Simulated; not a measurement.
# MoC (triplet): wave-function methods side by side at distance Mo1–C2 = 1.805 Å, def2-SVP, part 2 of 2

Gaussian basis; def2-SVP, core rule «outside noble gas», up to 5 orbitals frozen. The steps go on from the part before.

### Step 7. CCSDT(Q) on UHF

in.yaml

```yaml
crystal:
  periodic: [false, false, false]
  atoms:
    - {symbol: Mo, position_ang: [0.000000, 0.000000, 0.000000]}
    - {symbol: C, position_ang: [0.000000, 0.000000, 1.805000]}
basis:
  gaussian: {orbitals: def2-SVP}
magnetization: {spin_polarized: true, initial_magnetization: 2}
correlation: {method: ccsdt_q, electrons: outside_noble_gas}
```

Command:

```sh
dft run in.yaml --threads 1 --pin off --events-out ev --progress --plain --max-ram 2393MiB
```

Log (excerpt; [...] marks lines left out):

```text
Functional definition: HF
  name "HF"
  cite "Fock, Z. Phys. 61, 126 (1930) doi:10.1007/BF01340294"
  parent pbe
[...]
802 factors; integrals over basis functions are off by at most 1.8e-7 eV
[...]
mean field -2863.44736872 eV, -105.2297498863 hartree, gradient 1.5e-6 eV, S^2 4.245386; 27 other end points of the search recorded, 0 dependent functions left out
determinant -2863.44736872 eV, -105.2297498863 hartree, with singles and doubles -2869.26934371 eV, -105.4437035206 hartree
determinant -2862.25134045 eV, -105.1857966578 hartree, with singles and doubles -2868.80799118 eV, -105.4267491278 hartree
determinant -2862.21556544 eV, -105.1844819505 hartree, with singles and doubles -2867.89760091 eV, -105.3932929027 hartree
determinant -2862.01786498 eV, -105.1772165927 hartree, with singles and doubles -2867.96280383 eV, -105.3956890658 hartree
[...]
determinant -2863.44736872 eV, -105.2297498863 hartree, with singles and doubles -2869.39933288 eV, -105.4484805345 hartree
determinant -2862.25134045 eV, -105.1857966578 hartree, with singles and doubles -2868.85326852 eV, -105.4284130397 hartree
determinant -2860.56859393 eV, -105.1239568639 hartree, with singles and doubles -2868.78764392 eV, -105.4260013801 hartree
5 core orbitals not correlated: weight in the atoms' cores, before any rotation towards them, 0.991 or more for the frozen orbitals, at most 0.005 for the correlated occupied ones
reference -2863.44736872 eV, -105.2297498863 hartree; 6, 4 occupied and 34, 36 virtual orbitals, 802 factors
second order -4.54778974 eV of doubles, -0.00000000 eV of singles
cycle   1  -4.79130199 eV  change   -2.4e-1 eV  update   1.3e-1
[...]
cycle  38  -6.47193632 eV  change    9.0e-7 eV  update   4.8e-7
perturbative correction -0.08537391 eV, -0.0031374334 hartree
Total energy: -2870.00467895 eV, -105.4707265926 hartree
```

It took 56 s on 1 thread of Arm Neoverse V1, shared host; peak memory 0.35 GiB.

From the report: ⟨S²⟩ of the determinant 4.245 (pure triplet: 2.00); correlation -6.5573 eV; T1 0.163; largest double amplitude 0.13. The determinant is far from a pure spin state, so its energy mixes those of several spin states (harmless only where they are near-degenerate, as at dissociation).

### Step 8. CASSCF and MRCISD+Q, 4 electrons in 4 orbitals

in.yaml

```yaml
crystal:
  periodic: [false, false, false]
  atoms:
    - {symbol: Mo, position_ang: [0.000000, 0.000000, 0.000000]}
    - {symbol: C, position_ang: [0.000000, 0.000000, 1.805000]}
basis:
  gaussian: {orbitals: def2-SVP}
magnetization: {spin_polarized: false, initial_magnetization: 2}
correlation: {method: fic_mrcisd_q, electrons: outside_noble_gas, active_space: {window: {electrons: 4, orbitals: 4}}}
```

Launched as before.

Log (excerpt; [...] marks lines left out):

```text
Functional definition: HF
  name "HF"
  cite "Fock, Z. Phys. 61, 126 (1930) doi:10.1007/BF01340294"
  parent pbe
[...]
475 factors; integrals over basis functions are off by at most 8.7e-4 eV
[...]
mean field -2860.52814853 eV, -105.1224705228 hartree, gradient 6.9e-6 eV, S^2 2.000000; 12 other end points of the search recorded, 0 dependent functions left out
reference -2860.52814853 eV, -105.1224705228 hartree; 11, 9 occupied and 34, 36 virtual orbitals, 475 factors
state -2861.61702326 eV, -105.1624859312 hartree
contracted CI cycle   1: correlation 0.00000000 eV, 0.0000000000 hartree, residual 2.12e1 eV
contracted CI cycle   2: correlation -6.12695882 eV, -0.2251615836 hartree, residual 5.66e0 eV
contracted CI cycle   3: correlation -6.68703219 eV, -0.2457439004 hartree, residual 1.41e0 eV
contracted CI cycle   4: correlation -6.73479097 eV, -0.2474990032 hartree, residual 5.99e-1 eV
[...]
contracted CI cycle   8: correlation -6.04916141 eV, -0.2223025814 hartree, residual 3.34e-2 eV
contracted CI cycle   9: correlation -6.04920616 eV, -0.2223042261 hartree, residual 2.20e-2 eV
contracted CI cycle  10: correlation -6.04922166 eV, -0.2223047957 hartree, residual 1.13e-2 eV
contracted CI cycle  11: correlation -6.04922574 eV, -0.2223049455 hartree, residual 5.37e-3 eV
contracted CI cycle  12: correlation -6.04922675 eV, -0.2223049828 hartree, residual 2.71e-3 eV
contracted CI cycle  13: correlation -6.04922702 eV, -0.2223049925 hartree, residual 1.54e-3 eV
contracted CI cycle  14: correlation -6.04922710 eV, -0.2223049956 hartree, residual 8.46e-4 eV
contracted CI cycle  15: correlation -6.04922712 eV, -0.2223049964 hartree, residual 4.26e-4 eV
state -2860.50642105 eV, -105.1216720526 hartree; corrected -2867.40525318 eV, -105.3751994575 hartree
state -2861.61702326 eV, -105.1624859312 hartree; corrected -2869.38564240 eV, -105.4479774189 hartree
Total energy: -2869.38564240 eV, -105.4479774189 hartree
```

Run time: 11 s. Hardware: 1 thread of Arm Neoverse V1, shared host.

From the report: 10 determinants; active occupations 1.82, 1.00, 1.00, 0.18.

### Step 9. CASSCF and NEVPT2, 4 electrons in 4 orbitals

in.yaml, as its differences from that of step 8:

```diff
@@ -8,2 +8,2 @@
 magnetization: {spin_polarized: false, initial_magnetization: 2}
-correlation: {method: fic_mrcisd_q, electrons: outside_noble_gas, active_space: {window: {electrons: 4, orbitals: 4}}}
+correlation: {method: sc_nevpt2, electrons: outside_noble_gas, active_space: {window: {electrons: 4, orbitals: 4}}}
```

The command is unchanged.

Log (excerpt; [...] marks lines left out):

```text
Functional definition: HF
  name "HF"
  cite "Fock, Z. Phys. 61, 126 (1930) doi:10.1007/BF01340294"
  parent pbe
[...]
475 factors; integrals over basis functions are off by at most 8.7e-4 eV
[...]
mean field -2860.52814853 eV, -105.1224705228 hartree, gradient 6.9e-6 eV, S^2 2.000000; 12 other end points of the search recorded, 0 dependent functions left out
reference -2860.52814853 eV, -105.1224705228 hartree; 11, 9 occupied and 34, 36 virtual orbitals, 475 factors
state -2861.61702326 eV, -105.1624859312 hartree
state -2861.61702326 eV, -105.1624859312 hartree; corrected -2869.59055831 eV, -105.4555079395 hartree
state -2861.47728315 eV, -105.1573505767 hartree
state -2861.47728315 eV, -105.1573505767 hartree; corrected -2869.09857504 eV, -105.4374278877 hartree
state -2861.61702326 eV, -105.1624859312 hartree; corrected -2869.59055831 eV, -105.4555079395 hartree
state -2860.50642105 eV, -105.1216720526 hartree
state -2860.50642105 eV, -105.1216720526 hartree; corrected -2867.04660163 eV, -105.3620192560 hartree
state -2861.61702326 eV, -105.1624859312 hartree; corrected -2869.59055831 eV, -105.4555079395 hartree
Total energy: -2869.59055831 eV, -105.4555079395 hartree
```

Run time: 9.5 s. Hardware: 1 thread of Arm Neoverse V1, shared host.

From the report: 10 determinants; active occupations 1.82, 1.00, 1.00, 0.18.

### Step 10. CASSCF and MRCISD+Q, 10 electrons in 10 orbitals

in.yaml

```yaml
crystal:
  periodic: [false, false, false]
  atoms:
    - {symbol: Mo, position_ang: [0.000000, 0.000000, 0.000000]}
    - {symbol: C, position_ang: [0.000000, 0.000000, 1.805000]}
basis:
  gaussian: {orbitals: def2-SVP}
magnetization: {spin_polarized: false, initial_magnetization: 2}
correlation: {method: fic_mrcisd_q, electrons: outside_noble_gas, active_space: {window: {electrons: 10, orbitals: 10}, shells: [{species: C, l: s, shell: 2}, {species: C, l: p, shell: 2}, {species: Mo, l: s, shell: 5}, {species: Mo, l: d, shell: 4}]}}
```

Launched as before.

Log (excerpt; [...] marks lines left out):

```text
Functional definition: HF
  name "HF"
  cite "Fock, Z. Phys. 61, 126 (1930) doi:10.1007/BF01340294"
  parent pbe
[...]
802 factors; integrals over basis functions are off by at most 1.8e-7 eV
[...]
mean field -2860.52818179 eV, -105.1224717450 hartree, gradient 6.9e-6 eV, S^2 2.000000; 12 other end points of the search recorded, 0 dependent functions left out
reference -2860.52818179 eV, -105.1224717450 hartree; 11, 9 occupied and 34, 36 virtual orbitals, 802 factors
state -2866.07296655 eV, -105.3262388266 hartree
contracted CI cycle   1: correlation 0.00000000 eV, 0.0000000000 hartree, residual 1.66e1 eV
contracted CI cycle   2: correlation -3.52293594 eV, -0.1294655078 hartree, residual 2.74e0 eV
contracted CI cycle   3: correlation -3.63236248 eV, -0.1334868590 hartree, residual 6.51e-1 eV
contracted CI cycle   4: correlation -3.64037621 eV, -0.1337813582 hartree, residual 2.72e-1 eV
contracted CI cycle   5: correlation -3.64166222 eV, -0.1338286183 hartree, residual 1.03e-1 eV
contracted CI cycle   6: correlation -3.64184685 eV, -0.1338354032 hartree, residual 3.62e-2 eV
contracted CI cycle   7: correlation -3.64187020 eV, -0.1338362612 hartree, residual 1.24e-2 eV
contracted CI cycle   8: correlation -3.64187297 eV, -0.1338363630 hartree, residual 4.14e-3 eV
contracted CI cycle   9: correlation -3.64187330 eV, -0.1338363753 hartree, residual 1.49e-3 eV
state -2866.07296655 eV, -105.3262388266 hartree; corrected -2869.94478370 eV, -105.4685254824 hartree
Total energy: -2869.94478370 eV, -105.4685254824 hartree
Checks for a lower state left out: starts, orbital_swaps
```

Run time: 23 s. Hardware: 1 thread of Arm Neoverse V1, shared host; peak memory 0.56 GiB.

From the report: 15,912 determinants; active occupations 1.97, 1.86, 1.86, 1.81, 1.00, 1.00, 0.19, 0.14, 0.14, 0.03.

### Step 11. CASSCF and NEVPT2, 10 electrons in 10 orbitals

in.yaml

```yaml
crystal:
  periodic: [false, false, false]
  atoms:
    - {symbol: Mo, position_ang: [0.000000, 0.000000, 0.000000]}
    - {symbol: C, position_ang: [0.000000, 0.000000, 1.805000]}
basis:
  gaussian: {orbitals: def2-SVP}
magnetization: {spin_polarized: false, initial_magnetization: 2}
correlation: {method: sc_nevpt2, electrons: outside_noble_gas, active_space: {window: {electrons: 10, orbitals: 10}, shells: [{species: C, l: s, shell: 2}, {species: C, l: p, shell: 2}, {species: Mo, l: s, shell: 5}, {species: Mo, l: d, shell: 4}]}}
```

The command is unchanged.

Log (excerpt; [...] marks lines left out):

```text
Functional definition: HF
  name "HF"
  cite "Fock, Z. Phys. 61, 126 (1930) doi:10.1007/BF01340294"
  parent pbe
[...]
802 factors; integrals over basis functions are off by at most 1.8e-7 eV
[...]
mean field -2860.52818179 eV, -105.1224717450 hartree, gradient 6.9e-6 eV, S^2 2.000000; 12 other end points of the search recorded, 0 dependent functions left out
reference -2860.52818179 eV, -105.1224717450 hartree; 11, 9 occupied and 34, 36 virtual orbitals, 802 factors
state -2866.07296655 eV, -105.3262388266 hartree
state -2866.07296655 eV, -105.3262388266 hartree; corrected -2869.17385893 eV, -105.4401945197 hartree
Total energy: -2869.17385893 eV, -105.4401945197 hartree
Checks for a lower state left out: starts, orbital_swaps
```

Run time: 20 s. Hardware: 1 thread of Arm Neoverse V1, shared host.

From the report: 15,912 determinants; active occupations 1.97, 1.86, 1.86, 1.81, 1.00, 1.00, 0.19, 0.14, 0.14, 0.03.

### Step 12. Natural occupations

Natural occupations of the CASSCF valence state about the gap (report; correlated orbitals 2 to 10): 1.858, 1.858, 1.810, 1.001, 1.001, 0.189, 0.143, 0.143, 0.030. The count of effectively unpaired electrons, Σ n²(2 − n)², is 2.52; a single determinant of this spin has 2.

### Step 13. All levels against the top one

No level here is safe as a reference; RCCSDT(Q) serves as a yardstick only. Rows without a time come out of other runs: HF, MP2 and CCSD of CCSD(T), CCSDT of CCSDT(Q), CASSCF and MRCISD of the multireference runs.

```tsv
method	energy from the lowest RHF (kcal/mol)	from RCCSDT(Q) (kcal/mol)	time
RHF	0.00	+219.25	
UHF	-67.32	+151.93	
RMP2	-222.79	-3.54	
UMP2	-172.19	+47.06	
RCCSD	-199.91	+19.34	
UCCSD	-204.57	+14.68	
RCCSD(T)	-213.42	+5.83	23 s
UCCSD(T)	-213.57	+5.68	16 s
RCCSDT	-214.41	+4.84	
UCCSDT	-216.57	+2.68	
RCCSDT(Q)	-219.25	0	63 s
UCCSDT(Q)	-218.53	+0.72	56 s
CASSCF pair	-25.11	+194.14	
NEVPT2 pair	-208.98	+10.27	9.5 s
MRCISD pair	-180.67	+38.58	
MRCISD+Q pair	-204.26	+14.99	11 s
CASSCF valence	-127.87	+91.38	
NEVPT2 valence	-199.37	+19.88	20 s
MRCISD valence	-211.85	+7.40	
MRCISD+Q valence	-217.15	+2.10	23 s
```

Among the levels timed on like hardware and quicker than the yardstick, those that no quicker one beats, quickest first: NEVPT2 pair (9.5 s, +10.27 kcal/mol); UCCSD(T) (16 s, +5.68 kcal/mol); MRCISD+Q valence (23 s, +2.10 kcal/mol); UCCSDT(Q) (56 s, +0.72 kcal/mol).

Not comparable, so not listed: CISD (they don't share determinant, frozen orbitals or solution with the rows shown, or repeat one).


### Step 14. Summary of results

The summary covers parts 1 to 2.

| quantity | value |
| --- | --- |
| RCCSDT(Q) below the RHF energy | -9.5076 eV |
| RMP2 from RCCSDT(Q) | -3.54 kcal/mol |
| UMP2 from RCCSDT(Q) | +47.06 kcal/mol |
| RCCSD from RCCSDT(Q) | +19.34 kcal/mol |
| RCCSD(T) from RCCSDT(Q) | +5.83 kcal/mol |
| UCCSD(T) from RCCSDT(Q) | +5.68 kcal/mol |
| UCCSDT(Q) from RCCSDT(Q) | +0.72 kcal/mol |
| NEVPT2 pair from RCCSDT(Q) | +10.27 kcal/mol |
| MRCISD+Q pair from RCCSDT(Q) | +14.99 kcal/mol |
| NEVPT2 valence from RCCSDT(Q) | +19.88 kcal/mol |
| T1 diagnostic | 0.093 |
| effectively unpaired electrons | 2.52 |

What this shows: RCCSD(T) lands +5.83 kcal/mol from the yardstick (2.7 % of the correlation energy). The occupations show some static correlation. Warnings: spin contamination; large T1 diagnostic.
